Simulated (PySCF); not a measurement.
**phenyldichloroborane (C6H5BCl2): NMR shifts and electronic excitations in gas and solvents**

Aim: compute the NMR shifts and electronic excitations of phenyldichloroborane (C6H5BCl2) (`ClB(Cl)c1ccccc1`), and see what a dielectric continuum does where one was used.

Programs: PySCF 2.14.0, with density-fitted response routines of our own. Each step states its level of theory. These are calculated values for one molecule, in the gas phase or a continuum, unless marked as measured. Atoms are numbered from 0 throughout.

**Experimental background.**

From B. Wrackmeyer, Z. Naturforsch. B 2015, for a solution: 11B shift of B1 in CDCl3 against BF3.OEt2 55 ppm.

The runs below are set against these values where they give the same quantity.

### Step 1. Starting geometry

14 atoms, charge 0, multiplicity 1; geometry from: GFN2-xTB.

Bonds of the start (Å): Cl0–B1 1.72, B1–Cl2 1.72, B1–C3 1.56, C3–C4 1.40, C4–C5 1.38, C5–C6 1.39, C6–C7 1.39, C7–C8 1.38, C8–C3 1.40, C4–H9 1.08, C5–H10 1.08, C6–H11 1.08, C7–H12 1.08, C8–H13 1.08.

### Step 2. Geometry optimisation at PBE0-D3(BJ)/def2-SVP

What the job is given:

```
{"job": {"xc": "PBE0", "basis": "def2-SVP", "d3": "d3bj", "grid": 1, "kind": "geom"}, "charge": 0, "multiplicity": 1}
Cl     2.963963    -0.671738    -1.915735
B      2.302590     0.197125    -0.582442
Cl     3.367361     1.211149     0.316402
C      0.798467     0.069350    -0.203466
C      0.258879     0.775120     0.880543
C     -1.075431     0.661019     1.217470
C     -1.910221    -0.163558     0.480163
C     -1.401313    -0.872785    -0.596141
C     -0.067113    -0.757173    -0.932817
H      0.905686     1.418156     1.458602
H     -1.467271     1.215150     2.057393
H     -2.953679    -0.253234     0.743607
H     -2.047270    -1.517727    -1.173034
H      0.324674    -1.311326    -1.772712
```

Run with:

```console
OMP_NUM_THREADS=1 python probes_run.py task.json out
```

This one command runs all jobs of the session in turn.

Log:

```text
step   0  E = -1175.93194731  max force = 0.019189
step   1  E = -1175.93393272  max force = 0.007875
step   2  E = -1175.93409418  max force = 0.002958
step   3  E = -1175.93409479  max force = 0.001412
step   4  E = -1175.93411242  max force = 0.000680
step   5  E = -1175.93411163  max force = 0.000715
step   6  E = -1175.93411532  max force = 0.000272
optimisation converged
```

Run time: 96 s. Hardware: 1 thread, shared host.

Along the way:

```tsv
step	energy from step 0 (eV)	largest force component (eV/Å)
0	0.0000	0.9867
1	-0.0540	0.4049
2	-0.0584	0.1521
3	-0.0584	0.0726
4	-0.0589	0.0350
5	-0.0589	0.0368
6	-0.0590	0.0140
```

Distances of close pairs at the start and the end, largest changes first:

```tsv
bond	before (Å)	after (Å)	change (Å)
B1–Cl2	1.723	1.758	+0.034
Cl0–B1	1.723	1.757	+0.034
C6–H11	1.080	1.093	+0.013
C8–H13	1.080	1.093	+0.013
C4–H9	1.080	1.093	+0.013
C7–H12	1.080	1.092	+0.013
C5–H10	1.080	1.093	+0.013
C7–C8	1.381	1.391	+0.010
```

The end geometry stands in the next job.

```tsv
at the end point	value
point group (found at 0.08 Å tolerance)	C2v
rotational constants (GHz, main isotopes)	2.055, 0.769, 0.560
dipole moment (D)	2.26
```

### Step 3. Nuclear shieldings: PBE0/pcSseg-1 in acetonitrile

What the job is given:

```
{"job": {"kind": "nmr", "xc": "PBE0", "basis": "pcSseg-1", "solvent": "acetonitrile", "pop": true}, "charge": 0, "multiplicity": 1}
Cl     4.255687     0.183322    -1.763313
B      3.547350     1.033197    -0.397945
Cl     4.619274     2.049729     0.554209
C      2.047263     0.893481    -0.047061
C      1.491894     1.599347     1.036515
C      0.143834     1.477445     1.355499
C     -0.677008     0.643203     0.595758
C     -0.147618    -0.066828    -0.482639
C      1.200570     0.058838    -0.800137
H      2.134734     2.252180     1.631894
H     -0.270796     2.033710     2.199430
H     -1.736530     0.545709     0.845987
H     -0.790982    -0.720195    -1.076560
H      1.614460    -0.496626    -1.645229
```

Level: GIAO PBE0/pcSseg-1 NMR shielding, non-relativistic, IEF-PCM acetonitrile.

Log:

```text
coarse grid: 13952 points
cycle   1  E = -1176.2318833863  dE =  1.383e+00  |g| = 3.467e-01  |ddm| = 3.763e+00
cycle   2  E = -1176.2295552999  dE =  2.328e-03  |g| = 3.805e-01  |ddm| = 7.523e-01
cycle   3  E = -1176.2666838397  dE = -3.713e-02  |g| = 4.738e-02  |ddm| = 3.517e-01
cycle   4  E = -1176.2671162370  dE = -4.324e-04  |g| = 2.871e-02  |ddm| = 7.778e-02
cycle   5  E = -1176.2673277835  dE = -2.115e-04  |g| = 8.208e-03  |ddm| = 3.236e-02
cycle   6  E = -1176.2673441423  dE = -1.636e-05  |g| = 1.970e-03  |ddm| = 8.405e-03
cycle   7  E = -1176.2673449776  dE = -8.353e-07  |g| = 8.105e-04  |ddm| = 2.020e-03
final grid: 128808 points
cycle   8  E = -1176.3158202719  dE = -3.653e-05  |g| = 6.666e-03  |ddm| = 4.409e-02
cycle   9  E = -1176.3158203900  dE = -1.181e-07  |g| = 6.351e-03  |ddm| = 1.311e-02
cycle  10  E = -1176.3158311124  dE = -1.072e-05  |g| = 7.494e-04  |ddm| = 6.411e-03
cycle  11  E = -1176.3158312109  dE = -9.842e-08  |g| = 2.226e-04  |ddm| = 7.988e-04
cycle  12  E = -1176.3158312236  dE = -1.272e-08  |g| = 6.402e-05  |ddm| = 2.370e-04
cycle  13  E = -1176.3158312246  dE = -1.012e-09  |g| = 1.863e-05  |ddm| = 7.244e-05
cycle  14  E = -1176.3158312247  dE = -7.913e-11  |g| = 5.467e-06  |ddm| = 1.828e-05
converged SCF energy = -1176.3158312247

GIAO shielding tensors (ppm)
atom      isotropic    diamagn.    paramagn.     s11        s22        s33       span
  0 Cl     731.816    1145.628    -413.812    457.202    797.427    940.818    483.616
  1 B       44.143     191.469    -147.326     19.443     37.514     75.473     56.030
  2 Cl     731.384    1144.627    -413.244    457.121    797.103    939.926    482.805
  3 C       48.168     256.198    -208.030    -36.520     -6.298    187.321    223.841
  4 C       40.302     252.661    -212.359    -71.129     17.355    174.680    245.809
  5 C       50.138     253.394    -203.256    -60.813     34.398    176.829    237.643
  6 C       40.610     254.155    -213.545    -73.022     17.954    176.898    249.920
  7 C       50.136     253.404    -203.268    -60.775     34.341    176.841    237.616
  8 C       40.485     254.239    -213.754    -70.867     17.473    174.848    245.715
  9 H       22.726      30.349      -7.623     17.518     21.132     29.528     12.010
 10 H       23.353      29.637      -6.283     19.613     23.847     26.599      6.986
 11 H       23.167      31.027      -7.860     19.862     23.495     26.145      6.283
 12 H       23.355      31.636      -8.282     19.614     23.855     26.594      6.980
 13 H       22.741      31.987      -9.246     17.564     21.174     29.485     11.921
```

Wall time 38 s (1 thread, shared host).

Shifts follow as δ = σ(reference) − σ, with reference shieldings (ppm) from runs at the same level and on the same kind of geometry: 1H TMS 31.24, 13C TMS 185.5, 11B BF3·OEt2 101.4. The references are single molecules in the same continuum. Atoms listed in one row are averaged.

```tsv
atoms	environment	σ (ppm)	δ (ppm)	measured
C4, C8	aromatic CH	40.4	145.1	–
C6	aromatic CH	40.6	144.9	–
C3	substituted aromatic carbon	48.2	137.3	–
C5, C7	aromatic CH	50.1	135.3	–
H9, H13	hydrogen on an aromatic CH	22.73	8.51	–
H11	hydrogen on an aromatic CH	23.17	8.07	–
H10, H12	hydrogen on an aromatic CH	23.35	7.89	–
Cl0, Cl2	chlorine bonded to B	732	–	–
B1	boron bonded to C, 2 Cl	44.1	57.2	55.0
```

Sources of the measured values: solution, CDCl3; B. Wrackmeyer, Z. Naturforsch. B 2015, against BF3.OEt2.

The run also stored atomic charges by several schemes (e):

```tsv
atoms	Mulliken	IAO	Hirshfeld	ESP fit
Cl0, Cl2	-0.22	-0.07	-0.07	-0.12
B1	0.60	0.14	0.16	0.08
C3	-0.34	-0.17	-0.10	0.31
C4, C8	-0.08	-0.12	-0.04	-0.33
C5, C7	-0.08	-0.16	-0.05	-0.05
C6	-0.08	-0.12	-0.03	-0.22
```

Mayer bond orders: Cl0–B1 1.09, B1–Cl2 1.09, B1–C3 1.02, C3–C4 1.38, C4–C5 1.46, C5–C6 1.41, C6–C7 1.41, C7–C8 1.46, C8–C3 1.38.

Ring of atoms C3, C4, C5, C6, C7, C8: NICS(0) -7.3, NICS(1) -11.0, NICS(1)zz -27.1 ppm (means of both faces).

### Step 4. Shielding tensors: PBE0/pcSseg-1 in chloroform

Same as in step 3 but for these lines:

```diff
@@ -1,2 +1,2 @@
-{"job": {"kind": "nmr", "xc": "PBE0", "basis": "pcSseg-1", "solvent": "acetonitrile", "pop": true}, "charge": 0, "multiplicity": 1}
+{"job": {"kind": "nmr", "xc": "PBE0", "basis": "pcSseg-1", "solvent": "chloroform", "pop": false}, "charge": 0, "multiplicity": 1}
 Cl     4.255687     0.183322    -1.763313
```

With the program's defaults for keys left out, this is: GIAO PBE0/pcSseg-1 NMR shielding, non-relativistic, IEF-PCM chloroform.

Log:

```text
coarse grid: 13952 points
cycle   1  E = -1176.2300472005  dE =  1.385e+00  |g| = 3.494e-01  |ddm| = 3.763e+00
cycle   2  E = -1176.2264001071  dE =  3.647e-03  |g| = 3.900e-01  |ddm| = 7.723e-01
cycle   3  E = -1176.2652661683  dE = -3.887e-02  |g| = 5.051e-02  |ddm| = 3.635e-01
cycle   4  E = -1176.2657439162  dE = -4.777e-04  |g| = 3.137e-02  |ddm| = 8.473e-02
cycle   5  E = -1176.2659979235  dE = -2.540e-04  |g| = 8.934e-03  |ddm| = 3.594e-02
cycle   6  E = -1176.2660173648  dE = -1.944e-05  |g| = 2.142e-03  |ddm| = 9.243e-03
cycle   7  E = -1176.2660183544  dE = -9.896e-07  |g| = 8.901e-04  |ddm| = 2.233e-03
final grid: 128808 points
cycle   8  E = -1176.3145057830  dE = -3.613e-05  |g| = 6.777e-03  |ddm| = 4.365e-02
cycle   9  E = -1176.3145052737  dE =  5.093e-07  |g| = 6.646e-03  |ddm| = 1.380e-02
cycle  10  E = -1176.3145170360  dE = -1.176e-05  |g| = 7.759e-04  |ddm| = 6.891e-03
cycle  11  E = -1176.3145171396  dE = -1.035e-07  |g| = 2.376e-04  |ddm| = 8.413e-04
cycle  12  E = -1176.3145171541  dE = -1.451e-08  |g| = 6.776e-05  |ddm| = 2.576e-04
cycle  13  E = -1176.3145171552  dE = -1.123e-09  |g| = 2.065e-05  |ddm| = 7.728e-05
cycle  14  E = -1176.3145171553  dE = -9.550e-11  |g| = 6.147e-06  |ddm| = 2.103e-05
converged SCF energy = -1176.3145171553

GIAO shielding tensors (ppm)
atom      isotropic    diamagn.    paramagn.     s11        s22        s33       span
  0 Cl     729.726    1145.594    -415.869    453.361    794.316    941.500    488.139
  1 B       44.123     191.403    -147.281     19.839     36.979     75.550     55.711
  2 Cl     729.264    1144.590    -415.326    453.248    793.957    940.587    487.339
  3 C       47.951     255.942    -207.991    -36.865     -6.594    187.312    224.177
  4 C       40.342     252.742    -212.400    -71.156     17.778    174.406    245.562
  5 C       50.423     253.531    -203.108    -60.578     35.536    176.310    236.888
  6 C       41.234     254.262    -213.028    -72.379     19.723    176.357    248.736
  7 C       50.423     253.549    -203.126    -60.534     35.480    176.323    236.857
  8 C       40.532     254.345    -213.813    -70.891     17.922    174.564    245.455
  9 H       22.763      30.334      -7.571     17.567     21.150     29.573     12.006
 10 H       23.440      29.717      -6.277     19.722     23.912     26.686      6.965
 11 H       23.271      31.137      -7.866     19.985     23.581     26.248      6.262
 12 H       23.442      31.743      -8.301     19.723     23.920     26.682      6.958
 13 H       22.780      31.994      -9.214     17.615     21.193     29.531     11.916
```

Run time: 34 s. Hardware: 1 thread, shared host.

In short: δ C4 144.7, C6 143.9, C3 137.2, C5 134.7, H9 8.48, H11 7.98 ppm (means over like atoms).

### Step 5. Nuclear shieldings: WP04/pcSseg-1 in chloroform

Same as in step 4 but for these lines:

```diff
@@ -1,2 +1,2 @@
-{"job": {"kind": "nmr", "xc": "PBE0", "basis": "pcSseg-1", "solvent": "chloroform", "pop": false}, "charge": 0, "multiplicity": 1}
+{"job": {"kind": "nmr", "xc": "WP04", "basis": "pcSseg-1", "solvent": "chloroform", "pop": false}, "charge": 0, "multiplicity": 1}
 Cl     4.255687     0.183322    -1.763313
```

Method: GIAO WP04/pcSseg-1 NMR shielding, non-relativistic, IEF-PCM chloroform.

Log:

```text
coarse grid: 13952 points
cycle   1  E = -1191.5438351678  dE =  1.181e+00  |g| = 6.725e-01  |ddm| = 3.914e+00
cycle   2  E = -1191.5026429431  dE =  4.119e-02  |g| = 7.723e-01  |ddm| = 1.401e+00
cycle   3  E = -1191.6436832778  dE = -1.410e-01  |g| = 1.410e-01  |ddm| = 7.517e-01
cycle   4  E = -1191.6490500705  dE = -5.367e-03  |g| = 4.389e-02  |ddm| = 1.754e-01
cycle   5  E = -1191.6494950151  dE = -4.449e-04  |g| = 1.896e-02  |ddm| = 5.413e-02
cycle   6  E = -1191.6495833768  dE = -8.836e-05  |g| = 5.080e-03  |ddm| = 1.827e-02
cycle   7  E = -1191.6495896319  dE = -6.255e-06  |g| = 1.634e-03  |ddm| = 4.965e-03
final grid: 128808 points
cycle   8  E = -1191.7140675870  dE = -4.387e-05  |g| = 7.655e-03  |ddm| = 5.827e-02
cycle   9  E = -1191.7140576216  dE =  9.965e-06  |g| = 9.810e-03  |ddm| = 1.769e-02
cycle  10  E = -1191.7140836034  dE = -2.598e-05  |g| = 1.134e-03  |ddm| = 9.780e-03
cycle  11  E = -1191.7140838771  dE = -2.738e-07  |g| = 5.286e-04  |ddm| = 1.389e-03
cycle  12  E = -1191.7140839522  dE = -7.501e-08  |g| = 1.015e-04  |ddm| = 5.055e-04
cycle  13  E = -1191.7140839542  dE = -2.064e-09  |g| = 4.750e-05  |ddm| = 1.164e-04
cycle  14  E = -1191.7140839548  dE = -5.882e-10  |g| = 5.349e-06  |ddm| = 4.399e-05
converged SCF energy = -1191.7140839548

GIAO shielding tensors (ppm)
atom      isotropic    diamagn.    paramagn.     s11        s22        s33       span
  0 Cl     727.666    1149.622    -421.956    456.603    815.629    910.767    454.164
  1 B       36.506     193.891    -157.386     14.253     30.044     65.219     50.966
  2 Cl     727.259    1148.350    -421.091    456.477    815.280    910.020    453.543
  3 C       36.052     255.401    -219.349    -47.235    -18.024    173.414    220.649
  4 C       28.481     253.173    -224.692    -83.134      7.739    160.838    243.972
  5 C       39.028     254.481    -215.453    -71.524     25.466    163.142    234.666
  6 C       30.307     255.444    -225.137    -82.762     10.669    163.014    245.776
  7 C       39.024     255.285    -216.261    -71.483     25.406    163.149    234.632
  8 C       28.663     255.784    -227.121    -82.868      7.882    160.974    243.843
  9 H       23.414      30.379      -6.964     18.400     21.622     30.221     11.821
 10 H       24.094      30.155      -6.061     20.537     24.329     27.415      6.878
 11 H       23.929      31.996      -8.067     20.759     24.055     26.973      6.215
 12 H       24.095      32.839      -8.744     20.538     24.337     27.410      6.872
 13 H       23.430      32.916      -9.486     18.447     21.663     30.181     11.733
```

Run time: 34 s. Hardware: 1 thread, shared host.

In short: δ C4 144.5, C6 142.8, C3 137.1, C5 134.1, H9 8.13, H11 7.62 ppm (means over like atoms).

### Step 6. Shielding tensors: wB97X-D/pcSseg-1 in chloroform

Same as in step 5 but for these lines:

```diff
@@ -1,2 +1,2 @@
-{"job": {"kind": "nmr", "xc": "WP04", "basis": "pcSseg-1", "solvent": "chloroform", "pop": false}, "charge": 0, "multiplicity": 1}
+{"job": {"kind": "nmr", "xc": "wB97X-D", "basis": "pcSseg-1", "solvent": "chloroform", "pop": false}, "charge": 0, "multiplicity": 1}
 Cl     4.255687     0.183322    -1.763313
```

With the program's defaults for keys left out, this is: GIAO wB97X-D/pcSseg-1 NMR shielding, non-relativistic, IEF-PCM chloroform.

Log:

```text
coarse grid: 13952 points
cycle   1  E = -1176.7203862892  dE =  1.740e+00  |g| = 3.771e-01  |ddm| = 3.689e+00
cycle   2  E = -1176.7469114196  dE = -2.653e-02  |g| = 3.051e-01  |ddm| = 7.378e-01
cycle   3  E = -1176.7698063479  dE = -2.289e-02  |g| = 3.723e-02  |ddm| = 2.968e-01
cycle   4  E = -1176.7702116866  dE = -4.053e-04  |g| = 2.270e-02  |ddm| = 7.982e-02
cycle   5  E = -1176.7703445044  dE = -1.328e-04  |g| = 4.140e-03  |ddm| = 2.420e-02
cycle   6  E = -1176.7703500441  dE = -5.540e-06  |g| = 1.231e-03  |ddm| = 6.474e-03
final grid: 128808 points
cycle   7  E = -1176.8307312106  dE = -2.666e-04  |g| = 6.624e-03  |ddm| = 5.708e-02
cycle   8  E = -1176.8307379330  dE = -6.722e-06  |g| = 4.917e-03  |ddm| = 1.338e-02
cycle   9  E = -1176.8307428623  dE = -4.929e-06  |g| = 6.987e-04  |ddm| = 4.795e-03
cycle  10  E = -1176.8307429769  dE = -1.145e-07  |g| = 4.401e-04  |ddm| = 1.244e-03
cycle  11  E = -1176.8307430301  dE = -5.327e-08  |g| = 6.954e-05  |ddm| = 4.820e-04
cycle  12  E = -1176.8307430324  dE = -2.244e-09  |g| = 2.750e-05  |ddm| = 1.559e-04
cycle  13  E = -1176.8307430327  dE = -3.231e-10  |g| = 9.507e-06  |ddm| = 4.373e-05
converged SCF energy = -1176.8307430327

GIAO shielding tensors (ppm)
atom      isotropic    diamagn.    paramagn.     s11        s22        s33       span
  0 Cl     742.706    1145.950    -403.244    469.965    817.741    940.412    470.447
  1 B       45.023     192.125    -147.103     19.997     38.454     76.617     56.620
  2 Cl     742.265    1144.937    -402.672    469.911    817.443    939.440    469.530
  3 C       48.314     256.047    -207.734    -39.295     -3.069    187.304    226.599
  4 C       38.900     253.376    -214.476    -75.119     17.186    174.632    249.751
  5 C       49.777     254.070    -204.293    -63.088     35.579    176.840    239.928
  6 C       40.103     254.747    -214.644    -75.913     19.405    176.818    252.731
  7 C       49.783     254.006    -204.223    -63.027     35.525    176.851    239.878
  8 C       39.089     254.769    -215.679    -74.866     17.330    174.803    249.668
  9 H       22.861      30.279      -7.419     17.696     21.199     29.688     11.992
 10 H       23.558      29.731      -6.173     19.851     24.027     26.796      6.945
 11 H       23.360      31.246      -7.886     20.106     23.644     26.329      6.223
 12 H       23.560      31.873      -8.313     19.852     24.036     26.792      6.940
 13 H       22.877      32.074      -9.197     17.744     21.241     29.646     11.901
```

Wall time 44 s (1 thread, shared host).

This run: δ C4 146.3, C6 145.2, C3 137.0, C5 135.5, H9 8.49, H11 8.00 ppm (means over like atoms).

### Step 7. Ultraviolet spectrum: PBE0/def2-SVPD

Same as in step 6 but for these lines:

```diff
@@ -1,2 +1,2 @@
-{"job": {"kind": "nmr", "xc": "wB97X-D", "basis": "pcSseg-1", "solvent": "chloroform", "pop": false}, "charge": 0, "multiplicity": 1}
+{"job": {"kind": "uv", "xc": "PBE0", "basis": "def2-SVPD", "dynamic": true, "nstates": 6, "ntriplets": 0}, "charge": 0, "multiplicity": 1}
 Cl     4.255687     0.183322    -1.763313
```

With the program's defaults for keys left out, this is: TDDFT PBE0/def2-SVPD, vertical, gas phase, core orbitals frozen in the response.

Log:

```text
coarse grid: 13952 points
cycle   1  E = -1175.7749962007  dE =  1.305e+00  |g| = 3.376e-01  |ddm| = 1.254e+01
cycle   2  E = -1175.7694203629  dE =  5.576e-03  |g| = 3.838e-01  |ddm| = 2.971e+00
cycle   3  E = -1175.8081304322  dE = -3.871e-02  |g| = 5.785e-02  |ddm| = 1.262e+00
cycle   4  E = -1175.8087921902  dE = -6.618e-04  |g| = 3.498e-02  |ddm| = 2.655e-01
cycle   5  E = -1175.8091116551  dE = -3.195e-04  |g| = 1.209e-02  |ddm| = 1.189e-01
cycle   6  E = -1175.8091497248  dE = -3.807e-05  |g| = 2.470e-03  |ddm| = 3.792e-02
cycle   7  E = -1175.8091512741  dE = -1.549e-06  |g| = 6.987e-04  |ddm| = 9.307e-03
final grid: 128808 points
cycle   8  E = -1175.9371284542  dE = -2.864e-05  |g| = 6.125e-03  |ddm| = 1.858e-01
cycle   9  E = -1175.9371257323  dE =  2.722e-06  |g| = 6.960e-03  |ddm| = 5.899e-02
cycle  10  E = -1175.9371393031  dE = -1.357e-05  |g| = 5.875e-04  |ddm| = 2.763e-02
cycle  11  E = -1175.9371393841  dE = -8.093e-08  |g| = 2.110e-04  |ddm| = 2.515e-03
cycle  12  E = -1175.9371393953  dE = -1.126e-08  |g| = 8.425e-05  |ddm| = 8.497e-04
cycle  13  E = -1175.9371393972  dE = -1.897e-09  |g| = 2.180e-05  |ddm| = 2.660e-04
cycle  14  E = -1175.9371393973  dE = -1.062e-10  |g| = 7.387e-06  |ddm| = 8.317e-05
converged SCF energy = -1175.9371393973

Static polarisability (au): isotropic 111.270, principal 65.609 118.893 149.307

Singlet excitations
state   eV       nm        f      main configurations
  1   4.5880    270.2   0.01809   H->L 0.91, H-1->L+1 0.09
  2   5.0272    246.6   0.34290   H-1->L 0.95
  3   5.3879    230.1   0.00010   H-2->L 0.98
  4   5.5913    221.7   0.00004   H-3->L 0.98
  5   6.2447    198.5   0.00073   H-1->L+1 0.43, H-4->L 0.41, H->L+3 0.10
  6   6.3786    194.4   0.15213   H-4->L 0.56, H-1->L+1 0.27, H->L+3 0.12
```

Wall time 55 s (1 thread, shared host).

The orbitals next to the gap, with their largest atomic shares:

```tsv
orbital	eV	atoms
HOMO−3	-9.25	Cl0 28 %, Cl2 28 %, C3 14 %
HOMO−2	-8.96	Cl2 45 %, Cl0 45 %
HOMO−1	-7.87	C3 24 %, C6 22 %, C5 10 %
HOMO	-7.76	C7 20 %, C4 20 %, C5 20 %
LUMO	-2.21	B1 27 %, C3 12 %, C6 12 %
LUMO+1	-0.66	C7 19 %, C5 19 %, C4 19 %
LUMO+2	0.24	B1 42 %, Cl0 13 %, Cl2 13 %
```

With each of the 6 states as a Gaussian band of 0.4 eV half-width at 1/e, the curve within the window shown has maxima at 247 nm (ε 14,000), 195 nm (ε 6,200) L/(mol cm). Beyond the last state computed it falls off for lack of states. The curve at chosen wavelengths:

(nm, ε (L/mol/cm)): (186, 3519), (191, 5608), (196, 6123), (201, 4838), (206, 2920), (211, 1505), (216, 1061), (221, 1729), (226, 3600), (231, 6535), (236, 9902), (241, 12697), (246, 14047), (251, 13661), (256, 11885), (261, 9406), (266, 6884), (271, 4735), (276, 3108), (281, 1975), (286, 1228), (291, 754), (296, 458), (301, 275), (306, 164), (311, 96)

Ground-state properties from the same run:

```tsv
property	computed
dipole moment (D)	2.59
polarisability (Å³)	16.49
HOMO–LUMO gap (eV)	5.55
−ε(HOMO) (eV)	7.76
C6 with itself (au)	4423
```

(Continued in part 2 of 2.)
